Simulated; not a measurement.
# LiTi2O4 (Fd-3m): the volume at zero pressure

Where does the pressure of LiTi2O4 (Fd-3m) vanish?

Computed with an electronic-structure code (DFT PBE, scalar-relativistic, plane waves, PAW, unless a step's input says otherwise).

**1. Starting point**

The structure is cubic, space group Fd-3m (No. 227). Conventional cell: a = 8.391 Å, b = 8.391 Å, c = 8.391 Å, α = 90.00°, β = 90.00°, γ = 90.00°. Around Li (site symmetry -43m) lie 4 O at 2.03 Å. Around Ti (site symmetry -3m) lie 6 O at 1.98 Å. O (site symmetry 3m) is surrounded by 3 Ti at 1.98 Å and 1 Li at 2.03 Å.

Structure file:

```xyz
14
Lattice="0.0000 4.1955 4.1955 4.1955 0.0000 4.1955 4.1955 4.1955 0.0000" Properties=species:S:1:pos:R:3 pbc="T T T"
Li    0.0000    0.0000    0.0000
Li    2.0978    2.0978    2.0978
Ti    5.2444    5.2444    5.2444
Ti    5.2444    3.1466    3.1466
Ti    3.1466    3.1466    5.2444
Ti    3.1466    5.2444    3.1466
O     3.2725    3.2725    3.2725
O     7.2163    5.3702    5.3702
O     5.1185    5.1185    3.2725
O     5.3702    7.2163    5.3702
O     3.2725    5.1185    5.1185
O     7.2163    7.2163    7.2163
O     5.1185    3.2725    5.1185
O     5.3702    5.3702    7.2163
```

The moments start at Ti 1.00 μB.

**2. First run, at the start cell**

Contents of input.yaml:

```yaml
crystal:
  lattice:
    - [0.0, 4.1955, 4.1955]
    - [4.1955, 0.0, 4.1955]
    - [4.1955, 4.1955, 0.0]
  atoms:
    - { symbol: Li, position: [0.0, 0.0, 0.0] }
    - { symbol: Li, position: [0.25, 0.25, 0.25] }
    - { symbol: Ti, position: [0.625, 0.625, 0.625], spin: 1.0 }
    - { symbol: Ti, position: [0.125, 0.625, 0.625], spin: 1.0 }
    - { symbol: Ti, position: [0.625, 0.625, 0.125], spin: 1.0 }
    - { symbol: Ti, position: [0.625, 0.125, 0.625], spin: 1.0 }
    - { symbol: O, position: [0.39, 0.39, 0.39] }
    - { symbol: O, position: [0.42, 0.86, 0.86] }
    - { symbol: O, position: [0.39, 0.39, 0.83] }
    - { symbol: O, position: [0.86, 0.42, 0.86] }
    - { symbol: O, position: [0.83, 0.39, 0.39] }
    - { symbol: O, position: [0.86, 0.86, 0.86] }
    - { symbol: O, position: [0.39, 0.83, 0.39] }
    - { symbol: O, position: [0.86, 0.86, 0.42] }
basis:
  ecutwfc: 420
  ecutrho_ratio: 4
kpoints:
  mp_grid: { grid: [8, 8, 8] }
hamiltonian:
  xc: pbe
scf:
  occupations: { method: gaussian, width: 0.05 }
output:
  forces: true
  stress: true
  eigenvalues: true
  populations: true
magnetization:
  spin_polarized: true
relax:
  f_tol: 0.01
  max_steps: 60
  cell: { stress_tol: 0.04 }
```

Command:

```sh
$ dft run input.yaml --threads 4 --pin off --max-ram 10240MiB --backend cpu --events-out ev --progress --plain --runs-dir out
```

The log of the run:

```text
Warning: RAYON_NUM_THREADS=4 ignored (pool sized by the plan → 4); use --threads N
Engine: dft, x86_64-unknown-linux-gnu
Pseudopotentials: kind: paw
Pseudopotential: Li, paw, valence charge 3, recommended cutoff 420 eV (normal), Li.paw
Pseudopotential: Ti, paw, valence charge 12, recommended cutoff 420 eV (normal), Ti.paw
Pseudopotential: O, paw, valence charge 6, recommended cutoff 420 eV (normal), O.paw
Functional definition: PBE
  parameter kappa = 0.804
  parameter beta = 0.06672455060314922
  exchange = pbe_x(kappa = kappa, mu = beta*pi^2/3)
  correlation = pbe_c(beta = beta)
Crystal: 14 atoms, lattice volume = 147.700 Å³
Basis set: ecut = 420 eV, 2891 PW (Γ), exchange–correlation on 80×80×80 points (8 copies of the dense FFT grid, shifted against one another)
Bands: 67, of which v1, the nominal top of the filled ones, is band 51 counted from 1 (50 counted from 0)
Symmetry: 48 space group operations
Space group: Fd-3m (ITA 227), of the structure as read, at distance tolerance 5.3e-5 Å
Magnetic group: BNS 227.128 (UNI 1630), of the structure as read, at distance tolerance 5.3e-5 Å
k-points: 29 of 512
Non-local potential: Li, projectors of the file, l = 0: 3, l = 1: 2, l = 2: 1
Non-local potential: Ti, projectors of the file, l = 0: 3, l = 1: 2, l = 2: 3, l = 3: 1
Non-local potential: O, projectors of the file, l = 0: 2, l = 1: 2, l = 2: 1
PAW form: soft (Blöchl's): semilocal exchange-correlation on the pseudo side does not see the compensation charge
PAW one-centre angular grid: Li, 110 points (default); XC on 64 Gauss nodes
PAW one-centre angular grid: Ti, 590 points (default); XC on 64 Gauss nodes
PAW one-centre angular grid: O, 110 points (default); XC on 64 Gauss nodes
Initial density: superposition of atomic densities (chi_scale 0.1, normalization cell, long waves kept (reshape's long-wave potential 0.04 eV rms))
Starting moments: Σ|m| = 4 μB on 4 of 14 sites
Initial wavefunctions: pseudopotential atomic-orbital guess
Functional: x = pbe(κ = 0.804, μ = 0.2195149727645171), c = pbe(β = 0.06672455060314922)
SCF iter   1: F=—  HF=-14968.327839 eV  |F-HF|=—  |Δ(HF+E_count)|=         —  Δρ=3.77e-2 (↑2.55e-2 ↓3.77e-2)  dr2=5.85e0  dr2_m=3.75e-1  M=1.982 μB ∫|m|=2.620 μB  β_m=0.30  ethr=3.10e-3  ⟨swp⟩=5.3  Hψ=14614  notcnv=0  defer=13
Mixer restart at iter 1: flushing history
preconditioner: auto → Kerker (q_TF=auto, 2.565 Å⁻¹)  [metal: Δε(μ)=0.012 eV  Ē_g=10.865 eV  σ=0.050 eV  W_gap=0.14  n_scr=50 (ndim 8)  ℏωp=24.8 eV  f_vac=0.000  D(μ)=2.56/eV (n_scr^D=14)]
spin=Collinear: Kerker preconditioning applied to the charge; magnetization (m = ρ↑ − ρ↓) channel mixes plain (no charge-response kernel on spin).
SCF iter   2: F=—  HF=-14967.741417 eV  |F-HF|=—  |Δ(HF+E_count)|=   5.86e-1  Δρ=2.88e-2 (↑1.89e-2 ↓2.88e-2)  dr2=3.79e0  dr2_m=2.25e-1  M=1.881 μB ∫|m|=2.450 μB  β_m=0.65  ethr=3.10e-3  ⟨swp⟩=2.0  Hψ=4981  notcnv=0  defer=433
SCF iter   3: F=—  HF=-14967.541668 eV  |F-HF|=—  |Δ(HF+E_count)|=   2.00e-1  Δρ=8.80e-3 (↑8.80e-3 ↓7.50e-3)  dr2=6.78e-1  dr2_m=2.99e-2  M=1.482 μB ∫|m|=1.769 μB  β_m=0.71  ethr=3.10e-3  ⟨swp⟩=2.0  Hψ=5724  notcnv=0  defer=437
SCF iter   4: F=—  HF=-14967.480197 eV  |F-HF|=—  |Δ(HF+E_count)|=   6.15e-2  Δρ=4.61e-3 (↑4.61e-3 ↓3.95e-3)  dr2=1.27e-1  dr2_m=1.16e-2  M=1.152 μB ∫|m|=1.323 μB  β_m=0.86  ethr=6.65e-4  ⟨swp⟩=2.3  Hψ=6010  notcnv=0  defer=515
SCF iter   5: F=—  HF=-14967.561175 eV  |F-HF|=—  |Δ(HF+E_count)|=         —  Δρ=3.63e-3 (↑3.63e-3 ↓2.91e-3)  dr2=1.05e-2  dr2_m=1.28e-2  M=0.692 μB ∫|m|=0.757 μB  β_m=0.86  ethr=1.24e-4  ⟨swp⟩=2.1  Hψ=5764  notcnv=0  defer=514
Mixer restart at iter 5: flushing history
SCF iter   6: F=—  HF=-14967.567003 eV  |F-HF|=—  |Δ(HF+E_count)|=   5.83e-3  Δρ=1.84e-3 (↑1.51e-3 ↓1.84e-3)  dr2=4.59e-3  dr2_m=3.28e-3  M=0.598 μB ∫|m|=0.639 μB  β_m=0.93  ethr=1.03e-5  ⟨swp⟩=2.7  Hψ=6749  notcnv=0  defer=509
SCF iter   7: F=—  HF=-14967.570583 eV  |F-HF|=—  |Δ(HF+E_count)|=   3.58e-3  Δρ=1.06e-3 (↑1.06e-3 ↓6.82e-4)  dr2=2.55e-3  dr2_m=4.39e-4  M=0.475 μB ∫|m|=0.496 μB  β_m=0.81  ethr=4.50e-6  ⟨swp⟩=2.2  Hψ=6775  notcnv=0  defer=510
SCF iter   8: F=—  HF=-14967.570899 eV  |F-HF|=—  |Δ(HF+E_count)|=   3.16e-4  Δρ=3.53e-4 (↑2.68e-4 ↓3.53e-4)  dr2=3.60e-4  dr2_m=1.04e-4  M=0.423 μB ∫|m|=0.440 μB  β_m=0.91  ethr=2.50e-6  ⟨swp⟩=2.3  Hψ=6173  notcnv=0  defer=508
SCF iter   9: F=—  HF=-14967.570915 eV  |F-HF|=—  |Δ(HF+E_count)|=   1.63e-5  Δρ=1.01e-4 (↑7.52e-5 ↓1.01e-4)  dr2=3.00e-5  dr2_m=2.98e-6  M=0.363 μB ∫|m|=0.376 μB  β_m=0.95  ethr=3.53e-7  ⟨swp⟩=2.3  Hψ=6979  notcnv=0  defer=500
SCF iter  10: F=—  HF=-14967.570817 eV  |F-HF|=—  |Δ(HF+E_count)|=   9.84e-5  Δρ=3.09e-5 (↑3.09e-5 ↓2.27e-5)  dr2=3.98e-6  dr2_m=1.48e-7  M=0.355 μB ∫|m|=0.368 μB  β_m=0.98  ethr=2.94e-8  ⟨swp⟩=2.0  Hψ=5809  notcnv=0  defer=500
SCF iter  11: F=—  HF=-14967.570822 eV  |F-HF|=—  |Δ(HF+E_count)|=   5.52e-6  Δρ=1.75e-5 (↑1.21e-5 ↓1.75e-5)  dr2=1.61e-7  dr2_m=2.71e-7  M=0.358 μB ∫|m|=0.371 μB  β_m=0.99  ethr=3.90e-9  ⟨swp⟩=2.0  Hψ=5816  notcnv=0  defer=500
SCF iter  12: F=—  HF=-14967.570823 eV  |F-HF|=—  |Δ(HF+E_count)|=   3.36e-7  Δρ=9.03e-6 (↑8.22e-6 ↓9.03e-6)  dr2=3.70e-8  dr2_m=9.67e-8  M=0.355 μB ∫|m|=0.368 μB  β_m=0.99  ethr=1.58e-10  ⟨swp⟩=2.0  Hψ=6865  notcnv=0  defer=500
SCF iter  13: F=—  HF=-14967.570823 eV  |F-HF|=—  |Δ(HF+E_count)|=   6.81e-8  Δρ=3.74e-6 (↑3.74e-6 ↓1.80e-6)  dr2=3.37e-8  dr2_m=6.11e-9  M=0.353 μB ∫|m|=0.366 μB  β_m=1.00  ethr=3.63e-11  ⟨swp⟩=2.8  Hψ=7401  notcnv=0  defer=500
SCF iter  14: F=—  HF=-14967.570823 eV  |F-HF|=—  |Δ(HF+E_count)|=   4.30e-9  Δρ=1.81e-6 (↑1.25e-6 ↓1.81e-6)  dr2=1.67e-9  dr2_m=2.84e-9  M=0.353 μB ∫|m|=0.366 μB  β_m=1.00  ethr=3.30e-11  ⟨swp⟩=3.0  Hψ=7089  notcnv=0  defer=500
SCF iter  15: F=—  HF=-14967.570823 eV  |F-HF|=—  |Δ(HF+E_count)|=   3.13e-9  Δρ=2.41e-7 (↑2.41e-7 ↓1.67e-7)  dr2=6.83e-11  dr2_m=4.25e-11  M=0.352 μB ∫|m|=0.365 μB  β_m=1.00  ethr=1.64e-12  ⟨swp⟩=2.5  Hψ=7118  notcnv=0  defer=500
SCF iter  16: F=-14967.570823 eV  HF=-14967.570823 eV  |F-HF|=5.46e-12  |Δ(HF+E_count)|=  1.51e-10  Δρ=3.96e-8 (↑3.96e-8 ↓3.40e-8)  dr2=1.17e-11  dr2_m=1.12e-13  M=0.352 μB ∫|m|=0.365 μB  ethr=1.00e-12  ⟨swp⟩=7.8  Hψ=13930  notcnv=0
SCF 1 converged in 16 iterations: F = -14967.570823 eV  dr2 = 1.17e-11
relax step   1: F+E_penalty+E_count = -14967.57082283 eV  Δ(F+E_penalty+E_count) = +0.000e0 eV  max|allowed force component| = 6.253e-1 eV/Å  Δτ_max = 0.0000 Å  P = +7.571 GPa  Ω = 147.700 Å³  (16 SCF iters, dr2 threshold 1.00e-7 eV, accepted)
[... from here on, the SCF cycles and remarks between the steps are left out ...]
relax step   2: F+E_penalty+E_count = -14967.76446278 eV  Δ(F+E_penalty+E_count) = -1.936e-1 eV  max|allowed force component| = 1.688e-1 eV/Å  Δτ_max = 0.0277 Å  P = +2.320 GPa  Ω = 149.278 Å³  energy of the carried Pulay correction = -6.212e-3 eV  (10 SCF iters, dr2 threshold 1.40e-6 eV, accepted)
relax step   3: F+E_penalty+E_count = -14967.77910144 eV  Δ(F+E_penalty+E_count) = -1.464e-2 eV  max|allowed force component| = 6.645e-3 eV/Å  Δτ_max = 0.0091 Å  P = +0.167 GPa  Ω = 150.222 Å³  energy of the carried Pulay correction = -9.892e-3 eV  (8 SCF iters, dr2 threshold 1.40e-6 eV, accepted)
relax step   4: F+E_penalty+E_count = -14967.77872836 eV  Δ(F+E_penalty+E_count) = +3.731e-4 eV  max|allowed force component| = 1.533e-4 eV/Å  Δτ_max = 0.0001 Å  P = +0.009 GPa  Ω = 150.335 Å³  energy of the carried Pulay correction = -1.033e-2 eV  (8 SCF iters, dr2 threshold 6.93e-8 eV, accepted)
relax step   5: F+E_penalty+E_count = -14967.79043754 eV  Δ(F+E_penalty+E_count) = -1.171e-2 eV  max|allowed force component| = 1.795e-4 eV/Å  Δτ_max = 0.0000 Å  P = +0.144 GPa  Ω = 150.335 Å³  stress off target by 1.44e-1 GPa  SCF on the basis re-selected at this cell (its energy is not comparable with the rows above)  (8 SCF iters)
relax step   6: F+E_penalty+E_count = -14967.78989703 eV  Δ(F+E_penalty+E_count) = +5.405e-4 eV  max|allowed force component| = 1.939e-4 eV/Å  Δτ_max = 0.0006 Å  P = +0.006 GPa  Ω = 150.493 Å³  energy of the carried Pulay correction = -6.145e-4 eV  (8 SCF iters, dr2 threshold 5.21e-8 eV, accepted)
relax step   7: F+E_penalty+E_count = -14967.79044745 eV  Δ(F+E_penalty+E_count) = -5.504e-4 eV  max|allowed force component| = 1.968e-4 eV/Å  Δτ_max = 0.0000 Å  P = +0.010 GPa  Ω = 150.493 Å³  stress off target by 9.60e-3 GPa  SCF on the basis re-selected at this cell (its energy is not comparable with the rows above)  (4 SCF iters)
basis re-selected at this cell: Δ(F+E_penalty+E_count) = -5.504e-4 eV, ΔP = +0.004 GPa vs the last step (what re-selecting the basis moved, of the pressure what is left beyond the Pulay correction that the steps carried, after the strain that the cell walked since its last selection, with what the two solves' SCF thresholds leave and, on support functions, any second-order correction that the steps lacked; it is no measure of the basis error at this ecutwfc). This SCF's stress stands 9.60e-3 GPa from its target on what of the cell is left free (relax.cell.stress_tol is 4.00e-2 GPa) and its largest allowed force component is 1.97e-4 eV/Å (relax.f_tol is 1.00e-2 eV/Å): within both
SCF converged after 4 iterations
Magnetization: 0.5900 μB (51.2950 up, 50.7050 down)
Absolute magnetization: 0.6135 μB (∫|ρ↑−ρ↓|, with the PAW one-centre terms)
Spin contamination: 0.0007 ħ² per cell (⟨S²⟩ above its minimum at these occupations)
Per-site moments (μB) at R_I (Å): [(-8.74148358163639e-5, 0.8294847663230138), (-8.7414835816352e-5, 0.8294847663230133), (0.09966527664550073, 0.8294969437889407), (0.09966527664550083, 0.8294969437889403), (0.09966527664550072, 0.8294969437889405), (0.09966527664550065, 0.8294969437889403), (0.0008115958706529775, 0.8294847663230133), (0.0008115958706530053, 0.8294847663230138), (0.0008115958706528838, 0.8294847663230136), (0.0008115958706530008, 0.8294847663230138), (0.0008115958706529915, 0.8294847663230136), (0.0008115958706529186, 0.8294847663230138), (0.0008115958706529988, 0.8294847663230136), (0.0008115958706531844, 0.8294847663230138)]
Free energy (F): -14967.790447 eV
Harris-Foulkes:  -14967.790447 eV  (|F-HF|=1.67e-10)
Internal energy: -14967.784010 eV  (E = F + TS)
E sigma→0 (E₀):  -14967.787229 eV
Entropy (-TS):   -0.006438 eV (-0.460 meV/atom)
Fermi energy:    10.167449 eV
--- Per-component energies (eV) ---
  E_band       = -1023.475987
  E_kinetic    = 2541.500176
  E_local      = -7849.389780  (includes V_loc(G=0)·N_el)
  E_nonlocal   = 334.892618
  E_hartree    = 3105.346266
  E_xc         = -1008.865697
  E_vxc        = -1278.299155  (∫ρ·V_xc dr)
  E_paw        = -5489.966726  (= ΣΔE_a)
  E_vpaw       = -982.893535  (= ΣTr[D̂ρ^β])
  E_aug_tail   = 0.020745  (compensation charges beyond the density's cutoff)
  E_ewald      = -6601.321610
  E_smearing   = -0.006438  (= −TS)
  E_closure    = 0.000000  (closes the sum)
  Σ components = -14967.790447   (vs F -14967.790447, Δ=0.00e0)
--- Forces (eV/Å), atoms counted from 1 ---
  atom   1  Li    -0.00000000     0.00000000    -0.00000000
  atom   2  Li    -0.00000000    -0.00000000     0.00000000
  atom   3  Ti     0.00000000    -0.00000000    -0.00000000
  atom   4  Ti     0.00000000    -0.00000000     0.00000000
  atom   5  Ti     0.00000000    -0.00000000    -0.00000000
  atom   6  Ti     0.00000000    -0.00000000    -0.00000000
  atom   7  O     -0.00019679    -0.00019679    -0.00019679
  atom   8  O      0.00019679    -0.00019679    -0.00019679
  atom   9  O      0.00019679     0.00019679    -0.00019679
  atom  10  O     -0.00019679     0.00019679    -0.00019679
  atom  11  O     -0.00019679     0.00019679     0.00019679
  atom  12  O      0.00019679     0.00019679     0.00019679
  atom  13  O      0.00019679    -0.00019679     0.00019679
  atom  14  O     -0.00019679    -0.00019679     0.00019679
  max |Σ_I F_I| component: 1.16e-17 eV/Å
--- Stress (GPa, compression-positive) ---
        0.009600      -0.000000       0.000000
       -0.000000       0.009600       0.000000
        0.000000       0.000000       0.009600
  P = ⅓ Tr σ = 0.0096 GPa (0.096 kbar)
--- Band table (eV; the first three rows and the last of 58) ---
  k-point 0 ↑: bands = ["-48.5579", "-48.4858", "-48.4858", "-48.4858", "-35.4640", "-35.4626", "-25.4352", "-25.0127", "-25.0127", "-25.0127", "-24.7475", "-24.7475", "-24.6718", "-24.6718", "-24.6718", "-24.5786", "-24.5786", "-24.5786", "-10.3167", "-9.4351", "-9.4351", "-9.4351", "-8.8682", "-8.7840", "-8.7840", "-8.7840", "2.0490", "2.7187", "2.7187", "2.7187", "3.8456", "3.8456", "4.0754", "4.1847", "4.1847", "4.6030", "4.6030", "4.6030", "5.1877", "5.1877", "5.1877", "5.6724", "5.6724", "5.6724", "6.0903", "6.0903", "6.0903", "6.7195", "6.7195", "6.7195", "9.2690", "9.2690", "10.5989", "10.5989", "10.5989", "10.6724", "11.4377", "11.4377", "11.4377", "11.4540", "11.4540", "11.4540", "13.7170", "13.7170", "13.7170", "13.7965", "13.7965"]
[... 3 lines left out ...]
--- Relaxed structure (5 steps of the walk, 5 accepted, 2 SCFs on fresh bases) ---
  F+E_penalty+E_count = -14967.79044745 eV   max|allowed force component| = 1.968e-4 eV/Å   (the final SCF, on the basis selected at the relaxed cell)
  cell:  # Å, volume = 150.4929 Å³
    - [-1.25791994993647e-34, 4.221777572250084, 4.221777572250084]
    - [4.221777572250084, -1.3216121417169214e-34, 4.221777572250084]
    - [4.221777572250084, 4.221777572250084, 2.4839938660365997e-34]
  atoms:
    - { symbol: Li, position: [-7.96026672939396e-21, 9.471563746133239e-20, -1.397084494100758e-19] }
    - { symbol: Li, position: [0.24999999999999997, 0.24999999999999997, 0.24999999999999997] }
    - { symbol: Ti, position: [0.6249999999999999, 0.6249999999999999, 0.6249999999999999] }
    - { symbol: Ti, position: [0.125, 0.6249999999999999, 0.6249999999999998] }
    - { symbol: Ti, position: [0.6249999999999999, 0.6249999999999999, 0.125] }
    - { symbol: Ti, position: [0.6249999999999999, 0.125, 0.6249999999999998] }
    - { symbol: O, position: [0.387498667737161, 0.387498667737161, 0.387498667737161] }
    - { symbol: O, position: [0.4124960032114834, 0.8625013322628389, 0.8625013322628389] }
    - { symbol: O, position: [0.387498667737161, 0.387498667737161, 0.8375039967885167] }
    - { symbol: O, position: [0.8625013322628389, 0.4124960032114834, 0.8625013322628389] }
    - { symbol: O, position: [0.8375039967885167, 0.387498667737161, 0.387498667737161] }
    - { symbol: O, position: [0.8625013322628389, 0.8625013322628389, 0.8625013322628389] }
    - { symbol: O, position: [0.387498667737161, 0.8375039967885167, 0.387498667737161] }
    - { symbol: O, position: [0.8625013322628389, 0.8625013322628389, 0.4124960032114834] }
--- Löwdin populations: 14 sites ---
  site symbol       q [e]    m [muB]
     0     Li      2.2702     0.0003
     1     Li      2.2702     0.0003
     2     Ti     10.7775     0.1465
     3     Ti     10.7775     0.1465
     4     Ti     10.7775     0.1465
     5     Ti     10.7775     0.1465
     6      O      6.7421    -0.0001
     7      O      6.7421    -0.0001
     8      O      6.7421    -0.0001
     9      O      6.7421    -0.0001
    10      O      6.7421    -0.0001
    11      O      6.7421    -0.0001
    12      O      6.7421    -0.0001
    13      O      6.7421    -0.0001
  spilling = 0.004043 (of n_electrons = 102.000000)
```

Wall time 2.5 min (4 threads of Intel Xeon at 2.70GHz, shared host); peak memory 0.93 GiB.

Step by step:

```
step  energy from step 1 (meV/atom)  largest force component (eV/Å)  pressure (GPa)  volume (Å³/atom)
   1                            0.0                           0.625            7.57            10.550
   2                          -13.8                           0.169            2.32            10.663
   3                          -14.9                           0.007            0.17            10.730
   4                          -14.9                           0.000            0.01            10.738
   5                          -15.7                           0.000            0.14            10.738
   6                          -15.6                           0.000            0.01            10.749
   7                          -15.7                           0.000            0.01            10.749
```

Step 1 is the start. Step 5 repeats a cell on a basis chosen anew, so the energy can jump there without a move. Step 7 repeats the geometry before it on a plane-wave basis chosen anew for the final cell, which leaves the energy as it was. The run keeps the 48 symmetry operations that it found, so it can't reach a distortion that breaks them.

Result: volume 10.749 Å³/atom, pressure 0.01 GPa, no gap, moments in the atoms' spheres Ti 0.10 μB.

**3. Summary of results**

```
              quantity                                                                      value
                volume                                                             10.749 Å³/atom
              pressure                                                                   0.01 GPa
     conventional cell  a = 8.444 Å, b = 8.444 Å, c = 8.444 Å, α = 90.00°, β = 90.00°, γ = 90.00°
       gap on the mesh                                                               none (metal)
moments in the spheres                                                                 Ti 0.10 μB
```

In words: The volume went from 10.55 to 10.75 Å³/atom (+1.9 %), where 0.01 GPa is left. Only the order of the starting moments is followed; others weren't tried in this session. 
